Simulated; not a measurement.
**Ge₂H₄+ (doublet): correlated methods under varied settings**

What do other methods and options give for Ge₂H₄+ (doublet) at this geometry, and how long do they take?

Method: the settings change from run to run; program: unnamed code, Gaussian basis.

19 further runs of the same task are left out: 11 that didn't finish, 8 set aside as unsound or not needed.

### 1 What is computed

The geometry is a PBE0/def2-TZVP stationary point (not a proven minimum) of the parent state, kept for this charge and spin. No spin-orbit coupling is included. The filled d shell of Ge may be among the frozen orbitals whatever the setting's name suggests; the logs give the count.

6 atoms, charge 1, spin multiplicity 2.

Atoms are counted from 1 here; the program's logs count them from 0.

Bond lengths: Ge1–Ge2 2.500 Å, Ge1–H3 1.541 Å, Ge1–H4 1.546 Å, Ge1–H5 1.546 Å, Ge2–H6 1.593 Å. Angles: Ge2–Ge1–H3 118.4°, Ge2–Ge1–H4 108.4°, Ge2–Ge1–H5 108.4°, H3–Ge1–H4 107.6°, H3–Ge1–H5 107.6°, H4–Ge1–H5 105.8°, Ge1–Ge2–H6 92.3°.

### 2 CASSCF(7,4)/STO-3G

Input file in.yaml:

```yaml
crystal:
  periodic: [false, false, false]
  atoms:
    - {symbol: Ge, position_ang: [0.000000, 0.016763, 1.221757]}
    - {symbol: Ge, position_ang: [0.000000, -0.036285, -1.277289]}
    - {symbol: H, position_ang: [0.000000, 1.387006, 1.925829]}
    - {symbol: H, position_ang: [1.233110, -0.766974, 1.725729]}
    - {symbol: H, position_ang: [-1.233110, -0.766974, 1.725729]}
    - {symbol: H, position_ang: [0.000000, 1.553826, -1.375198]}
basis:
  gaussian: {orbitals: STO-3G}
total_charge: 1
magnetization: {spin_polarized: false, initial_magnetization: 1}
correlation: {active_space: {window: {electrons: 7, orbitals: 4}, states: [{multiplicity: 2, weights: [1, 1, 1]}], root: 0}}
output: {forces: true}
```

Run with:

```console
> dft run in.yaml --threads 1 --pin off --events-out ev --progress --plain --max-ram 2393MiB
```

The program printed:

```text
Functional definition: HF
  name "HF"
  cite "Fock, Z. Phys. 61, 126 (1930) doi:10.1007/BF01340294"
  parent pbe
  exchange = exact_x
  correlation = 0
526 factors; integrals over basis functions are off by at most 3.5e-8 eV
mean field evaluation 1: about -111717.5893 eV, gradient 1.1e1 eV
mean field evaluation 2: about -111717.5896 eV, gradient 1.1e1 eV
mean field evaluation 4: about -111718.5972 eV, gradient 1.0e0 eV
mean field evaluation 8: about -111718.6136 eV, gradient 4.7e-3 eV
mean field -111718.61355088 eV, -4105.5833223989 hartree, gradient 3.4e-6 eV, S^2 0.750000; 0 other end points of the search recorded, 0 dependent functions left out
reference -111718.61355088 eV, -4105.5833223989 hartree; 34, 33 occupied and 6, 7 virtual orbitals, 526 factors
state -111718.24787497 eV, -4105.5698840571 hartree
state -111715.60806106 eV, -4105.4728726850 hartree
state -111713.44040617 eV, -4105.3932128373 hartree
the calculation of the forces begins
Total energy: -111718.24787497 eV, -4105.5698840571 hartree
Atom 0 at     0.000000     0.016763     1.221757 Å, force     0.000000    -1.784419     3.620360 eV/Å
Atom 1 at     0.000000    -0.036285    -1.277289 Å, force     0.000000     3.432018     1.564576 eV/Å
Atom 2 at     0.000000     1.387006     1.925829 Å, force    -0.000000    -1.339783    -1.863904 eV/Å
Atom 3 at     1.233110    -0.766974     1.725729 Å, force    -1.481241     1.017577    -1.148699 eV/Å
Atom 4 at    -1.233110    -0.766974     1.725729 Å, force     1.481241     1.017577    -1.148699 eV/Å
Atom 5 at     0.000000     1.553826    -1.375198 Å, force    -0.000000    -2.342969    -1.023632 eV/Å
Dipole moment:    -0.000000     0.057595    -0.790968 e Å
```

Wall time 3.5 s (1 thread of Arm Neoverse V1, shared host).

From the report: 4 determinants; active occupations (of the averaged states) 2.00, 1.67, 1.67, 1.67.

### 3 HF/cc-pVDZ

Edit in.yaml of step 2 so:

```diff
@@ -10,6 +10,6 @@
 basis:
-  gaussian: {orbitals: STO-3G}
+  gaussian: {orbitals: cc-pVDZ}
 total_charge: 1
 magnetization: {spin_polarized: false, initial_magnetization: 1}
-correlation: {active_space: {window: {electrons: 7, orbitals: 4}, states: [{multiplicity: 2, weights: [1, 1, 1]}], root: 0}}
-output: {forces: true}
+hamiltonian: {xc: hf}
+output: {orbitals: {seedname: orbitals}}
```

Same command.

The program printed:

```text
Functional definition: HF
  name "HF"
  cite "Fock, Z. Phys. 61, 126 (1930) doi:10.1007/BF01340294"
  parent pbe
  exchange = exact_x
  correlation = 0
826 factors; integrals over basis functions are off by at most 1.1e-3 eV
mean field evaluation 1: about -112998.1427 eV, gradient 1.3e1 eV
mean field evaluation 2: about -112998.1473 eV, gradient 1.3e1 eV
mean field evaluation 4: about -112999.5828 eV, gradient 1.6e0 eV
mean field evaluation 8: about -112999.6203 eV, gradient 9.2e-3 eV
mean field -112999.62034559 eV, -4152.6594538068 hartree, gradient 3.2e-5 eV, S^2 0.750000; 0 other end points of the search recorded, 0 dependent functions left out
reference -112999.62034559 eV, -4152.6594538068 hartree; 34, 33 occupied and 40, 41 virtual orbitals, 826 factors
Total energy: -112999.62034559 eV, -4152.6594538068 hartree
```

Wall time 2 s (1 thread of Arm Neoverse V1, shared host).

### 4 CISD/cc-pVDZ

Edit in.yaml of step 3 so:

```diff
@@ -13,3 +13,3 @@
 magnetization: {spin_polarized: false, initial_magnetization: 1}
-hamiltonian: {xc: hf}
-output: {orbitals: {seedname: orbitals}}
+correlation: {active_space: {ras: {orbitals: [5, 1, 40], electrons: 11, max_holes: 2, max_particles: 2}, fixed_orbitals: true}}
+scf: {lower_state_search: off}
```

Same command.

The program printed:

```text
Functional definition: HF
  name "HF"
  cite "Fock, Z. Phys. 61, 126 (1930) doi:10.1007/BF01340294"
  parent pbe
  exchange = exact_x
  correlation = 0
these checks for a lower state are left out or cut short: stability, starts, cluster_reference, orbital_swaps, neighbouring_geometries, increment
826 factors; integrals over basis functions are off by at most 1.1e-3 eV
mean field evaluation 1: about -112998.1427 eV, gradient 1.3e1 eV
mean field evaluation 2: about -112998.1473 eV, gradient 1.3e1 eV
mean field evaluation 4: about -112999.5828 eV, gradient 1.6e0 eV
mean field evaluation 8: about -112999.6203 eV, gradient 9.2e-3 eV
mean field -112999.62034559 eV, -4152.6594538068 hartree, gradient 1.9e-6 eV, S^2 0.750000; 0 other end points of the search recorded, 0 dependent functions left out
reference -112999.62034559 eV, -4152.6594538068 hartree; 34, 33 occupied and 40, 41 virtual orbitals, 826 factors
state -113004.62740345 eV, -4152.8434597894 hartree
Total energy: -113004.62740345 eV, -4152.8434597894 hartree
Checks for a lower state left out: stability, starts, cluster_reference, orbital_swaps, neighbouring_geometries, increment
```

Run time: 4.3 s. Hardware: 1 thread of Arm Neoverse V1, shared host.

From the report: 54,075 determinants.

### 5 BCCD(T) on UHF/cc-pVDZ

Edit in.yaml of step 4 so:

```diff
@@ -12,4 +12,3 @@
 total_charge: 1
-magnetization: {spin_polarized: false, initial_magnetization: 1}
-correlation: {active_space: {ras: {orbitals: [5, 1, 40], electrons: 11, max_holes: 2, max_particles: 2}, fixed_orbitals: true}}
-scf: {lower_state_search: off}
+magnetization: {spin_polarized: true, initial_magnetization: 1}
+correlation: {method: bccd_t, electrons: outside_noble_gas}
```

Same command.

The program printed:

```text
Functional definition: HF
  name "HF"
  cite "Fock, Z. Phys. 61, 126 (1930) doi:10.1007/BF01340294"
  parent pbe
  exchange = exact_x
  correlation = 0
826 factors; integrals over basis functions are off by at most 1.1e-3 eV
mean field evaluation 1: about -112998.1366 eV, gradient 1.1e1 eV
mean field evaluation 2: about -112998.1412 eV, gradient 1.1e1 eV
mean field evaluation 4: about -112999.6805 eV, gradient 1.5e0 eV
mean field evaluation 8: about -112999.7395 eV, gradient 1.0e-1 eV
mean field evaluation 16: about -112999.5104 eV, gradient 4.0e0 eV
mean field evaluation 32: about -112997.8039 eV, gradient 4.0e-2 eV
mean field evaluation 64: about -112995.0907 eV, gradient 2.9e-2 eV
mean field -112999.74048770 eV, -4152.6638689481 hartree, gradient 1.9e-6 eV, S^2 0.772595; 2 other end points of the search recorded, 0 dependent functions left out
determinant -112999.74048770 eV, -4152.6638689481 hartree, with singles and doubles -113005.09567634 eV, -4152.8606685004 hartree
determinant -112997.80398054 eV, -4152.5927036225 hartree, with singles and doubles -113002.94003857 eV, -4152.7814502737 hartree
determinant -112997.77025433 eV, -4152.5914642070 hartree, with singles and doubles -113003.30808778 eV, -4152.7949758326 hartree
28 core orbitals not correlated: weight in the atoms' cores, before any rotation towards them, 1.000 or more for the frozen orbitals, at most 0.000 for the correlated occupied ones
reference -112999.74048770 eV, -4152.6638689481 hartree; 6, 5 occupied and 40, 41 virtual orbitals, 826 factors
second order -4.17151027 eV of doubles, -0.00000000 eV of singles
cycle   1  -5.35073038 eV  change    4.5e-3 eV  update   4.3e-3
cycle   2  -5.34942120 eV  change    1.3e-3 eV  update   1.4e-3
cycle   3  -5.34905459 eV  change    3.7e-4 eV  update   8.8e-4
cycle   4  -5.34925727 eV  change   -2.0e-4 eV  update   5.4e-4
cycle   5  -5.34948901 eV  change   -2.3e-4 eV  update   3.4e-4
cycle   6  -5.34950913 eV  change   -2.0e-5 eV  update   2.1e-4
cycle   7  -5.34954255 eV  change   -3.3e-5 eV  update   1.1e-4
cycle   8  -5.34953860 eV  change    4.0e-6 eV  update   4.8e-5
cycle   9  -5.34952409 eV  change    1.5e-5 eV  update   2.2e-5
cycle  10  -5.34952288 eV  change    1.2e-6 eV  update   1.1e-5
perturbative correction -0.13805063 eV, -0.0050732671 hartree
Total energy: -113005.22806121 eV, -4152.8655335548 hartree
```

Run time: 11 s. Hardware: 1 thread of Arm Neoverse V1, shared host.

From the report: ⟨S²⟩ of the determinant 0.773 (pure doublet: 0.75); correlation -5.4876 eV; largest double amplitude 0.04.

### 6 CCSDTQ on UHF/STO-3G

Edit in.yaml of step 5 so:

```diff
@@ -10,5 +10,5 @@
 basis:
-  gaussian: {orbitals: cc-pVDZ}
+  gaussian: {orbitals: STO-3G}
 total_charge: 1
 magnetization: {spin_polarized: true, initial_magnetization: 1}
-correlation: {method: bccd_t, electrons: outside_noble_gas}
+correlation: {method: ccsdtq, electrons: outside_noble_gas, diis_vectors: 4}
```

Same command.

The program printed:

```text
Functional definition: HF
  name "HF"
  cite "Fock, Z. Phys. 61, 126 (1930) doi:10.1007/BF01340294"
  parent pbe
  exchange = exact_x
  correlation = 0
526 factors; integrals over basis functions are off by at most 3.5e-8 eV
mean field evaluation 1: about -111717.5729 eV, gradient 8.4e0 eV
mean field evaluation 2: about -111717.5733 eV, gradient 8.4e0 eV
mean field evaluation 4: about -111718.6244 eV, gradient 8.3e-1 eV
mean field evaluation 8: about -111718.6427 eV, gradient 4.0e-3 eV
mean field evaluation 16: about -111718.6443 eV, gradient 5.3e-2 eV
mean field evaluation 32: about -111716.2850 eV, gradient 6.0e-1 eV
mean field evaluation 64: about -111715.8986 eV, gradient 1.9e-1 eV
mean field -111718.64272670 eV, -4105.5843945905 hartree, gradient 3.5e-6 eV, S^2 0.755553; 4 other end points of the search recorded, 0 dependent functions left out
determinant -111718.64272670 eV, -4105.5843945905 hartree, with singles and doubles -111721.11313600 eV, -4105.6751804577 hartree
determinant -111716.31249883 eV, -4105.4987602957 hartree, with singles and doubles -111718.66712704 eV, -4105.5852912863 hartree
determinant -111715.97256920 eV, -4105.4862681121 hartree, with singles and doubles -111718.67829437 eV, -4105.5857016781 hartree
determinant -111715.90232139 eV, -4105.4836865527 hartree, with singles and doubles -111718.60843386 eV, -4105.5831343516 hartree
28 core orbitals not correlated, not the lowest: weight in the atoms' cores, before any rotation towards them, 0.633 or more for the frozen orbitals, at most 0.512 for the correlated occupied ones
reference -111718.64272670 eV, -4105.5843945905 hartree; 6, 5 occupied and 6, 7 virtual orbitals, 526 factors
second order -1.59626805 eV of doubles, -0.00000000 eV of singles
cycle   1  -2.13387366 eV  change   -5.4e-1 eV  update   7.0e-2
cycle   2  -2.48336213 eV  change   -3.5e-1 eV  update   3.1e-2
cycle   3  -2.50047228 eV  change   -1.7e-2 eV  update   9.0e-3
cycle   4  -2.50759339 eV  change   -7.1e-3 eV  update   5.1e-3
cycle   5  -2.50872668 eV  change   -1.1e-3 eV  update   2.1e-3
cycle   6  -2.50790700 eV  change    8.2e-4 eV  update   1.1e-3
cycle   7  -2.50773643 eV  change    1.7e-4 eV  update   8.0e-4
cycle   8  -2.50777008 eV  change   -3.4e-5 eV  update   5.8e-4
cycle   9  -2.50785600 eV  change   -8.6e-5 eV  update   3.6e-4
cycle  10  -2.50797157 eV  change   -1.2e-4 eV  update   1.4e-4
cycle  11  -2.50801921 eV  change   -4.8e-5 eV  update   6.4e-5
cycle  12  -2.50804205 eV  change   -2.3e-5 eV  update   4.9e-5
cycle  13  -2.50805204 eV  change   -1.0e-5 eV  update   4.2e-5
cycle  14  -2.50805323 eV  change   -1.2e-6 eV  update   1.8e-5
cycle  15  -2.50805340 eV  change   -1.8e-7 eV  update   9.2e-6
cycle  16  -2.50805240 eV  change    1.0e-6 eV  update   7.9e-6
cycle  17  -2.50805216 eV  change    2.4e-7 eV  update   5.7e-6
cycle  18  -2.50805210 eV  change    6.6e-8 eV  update   2.6e-6
cycle  19  -2.50805246 eV  change   -3.7e-7 eV  update   1.3e-6
Total energy: -111721.15077917 eV, -4105.6765638186 hartree
```

Wall time 30 s (1 thread of Arm Neoverse V1, shared host); peak memory 0.42 GiB.

From the report: ⟨S²⟩ of the determinant 0.756 (pure doublet: 0.75); correlation -2.5081 eV; T1 0.011; largest double amplitude 0.07.

### 7 All runs side by side

Where basis and cores are those of an earlier UCCSDT(Q)/cc-pVDZ run (-113005.2663 eV), and the state is the same kind, the miss against it is given.

| level | correlated | functions | energy (eV) | from UCCSDT(Q) (meV) | time |
| --- | --- | --- | --- | --- | --- |
| CASSCF(7,4)/STO-3G (lowest root of an average) |  | 40 | -111718.2479 |  | 3.5 s |
| HF/cc-pVDZ |  | 74 | -112999.6203 | 5645.9 | 2 s |
| CISD/cc-pVDZ | outside noble gas | 74 | -113004.6274 | 638.9 | 4.3 s |
| BCCD(T) on UHF/cc-pVDZ | outside noble gas | 74 | -113005.2281 | 38.2 | 11 s |
| CCSDTQ on UHF/STO-3G | outside noble gas | 40 | -111721.1508 |  | 30 s |

### 8 Outcome

```
quantity                       value
    runs                           5
quickest             HF/cc-pVDZ, 2 s
 slowest  CCSDTQ on UHF/STO-3G, 30 s
```

**Reading.** Total energies in different bases, with other cores or another treatment of relativity can't be set against each other. CCSDTQ on UHF/STO-3G took 15 times as long as HF/cc-pVDZ; the jobs differ in more than the method. Among the correlated runs with a miss given, it spans +38 to +639 meV. Hartree-Fock, CASSCF and CASCI lack dynamic correlation by design.
